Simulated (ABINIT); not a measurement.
The system is CaWO3.

```
W Ca O
1.0
     2.97977   -2.81545    0.00000
     2.97977    2.81545    0.00000
    -0.10908    0.00000    4.12724
W Ca O
1 1 3
Cartesian
  5.6908 0.0000 4.0957
  3.2279 0.0000 2.0647
  4.0886 1.3214 4.0516
  4.0886 -1.3214 4.0516
  5.5996 0.0000 2.0199
```

The cell comes from a database or a generator and needn't be the stable form of this composition.

```yaml
Program: ABINIT 10.8.3 (patched build)
Task: single point
Functional: PBE
Potentials_or_basis: JTH PAW PBE v2.0
Cutoff: 626 eV
k_mesh: 7 × 7 × 7
Occupations: fermi-dirac, width 0.05 eV
Spin: no spin polarisation
```

On this cell: pressure -13.1 GPa; largest force 1.144 eV/Å; band gap on the k mesh none (metal or under the smearing width).

The same run follows on a disturbed copy (atoms moved at random, drawn with an rms of 0.05 Å):

```
W Ca O
1.0
     2.97977   -2.81545    0.00000
     2.97977    2.81545    0.00000
    -0.10908    0.00000    4.12724
W Ca O
1 1 3
Cartesian
  5.6684 -0.0019 4.0675
  3.2839 -0.0021 2.0409
  4.1026 1.2983 4.0741
  4.0506 -1.3074 3.9997
  5.5589 -0.0253 2.0043
```

What does the disturbed cell give?

The energy (extrapolated to zero smearing) moves by +10.3 meV/atom; pressure -11.9 GPa; largest force 1.187 eV/Å; band gap on the k mesh none (metal or under the smearing width).

Forces on the atoms (eV/Å):
```
W   -0.744 -0.304 -0.125
Ca  -0.179  0.031 -0.131
O   -0.239  1.163 -0.031
O    0.202 -0.903  0.379
O    0.960  0.014 -0.091
```

Stress tensor (GPa, compression positive):
```
-10.93   0.46   1.46
  0.46 -12.10  -0.18
  1.46  -0.18 -12.68
```

Caveats: forces of over 1 eV/Å show positions far from the minimum, so gaps and moduli don't describe the material at rest (some runs).

Timing: of two timed runs behind this (PBE single point; inputs of 5 atoms), the shorter needed 5.2 min of wall time and the longer 9.4 min, on one thread of Arm Neoverse V1. Launch command: `abinit run.abi > log 2>&1`. The hosts were shared with other jobs.
